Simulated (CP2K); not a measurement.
**MgSe in CP2K: convergence with eps eigval**

MgSe:

```
CELL_PARAMETERS angstrom
3.85444 0.00000 0.00000
1.92722 3.33804 0.00000
1.92722 1.11268 3.14714
ATOMIC_POSITIONS crystal
Se 0.50864 0.50308 0.51531
Mg 0.99247 0.98601 0.00278
```

The cell isn't the ideal one: atoms moved at random, drawn with an rms of 0.05 Å.

| Quantity | Value |
| --- | --- |
| Program | CP2K 2026.2 |
| Task | single point |
| Functional | PBEsol |
| Potentials or basis | POTENTIAL_UZH Se GTH-PBE-q6, Mg GTH-PBE-q10; TZVP-MOLOPT-PBE-GTH basis |
| Density cutoff | 19048 eV |
| k mesh | 7 × 7 × 7 |
| Occupations | fermi-dirac, width 0.05 eV |
| Spin | no spin polarisation |

These are the settings of the first run; the series varies eps eigval, with any setting tied to it.

Hardware: 1 thread of Intel(R) Xeon(R) Platinum 8259CL CPU @ 2.50GHz (Skylake/Cascade Lake), with other jobs on the host.

| eps eigval | energy less the tightest run, at zero smearing (meV/atom) | pressure (GPa) | gap on the mesh (eV) | SCF cycles | CPU time (s) | peak memory (GiB) |
| --- | --- | --- | --- | --- | --- | --- |
| 1.0E-2 | 40.14 | 2.48 | 1.656 | 12 | 34 | 0.67 |
| 1.0E-3 | 6.18 | 2.87 | 1.786 | 12 | 34 | 0.67 |
| 1.0E-4 | 0.00 | 3.02 | 1.786 | 12 | 34 | 0.67 |
| 1.0E-5 | 0.00 | 3.02 | 1.786 | 12 | 34 | 0.68 |
| 1.0E-6 | 0.00 | 3.02 | 1.786 | 12 | 34 | 0.68 |
| 1.0E-8 | 0.00 | 3.02 | 1.786 | 12 | 34 | 0.67 |

Against the tightest run, the energy stays within 1 meV/atom from 1.0E-4 on; the pressure stays within 0.1 GPa from 1.0E-4 on; the gap on the mesh stays within 0.01 eV from 1.0E-3 on. The tightest run that finished is the yardstick and may itself not be fully converged.

Caveat, for the tightest run too: the magnetic or orbital state may not be the lowest; the potentials were made for another functional, which shifts forces and pressure; an odd mesh through Γ misses points on the zone boundary, where band edges often lie; the basis of atomic orbitals isn't converged, which shifts pressures, moduli and gaps.
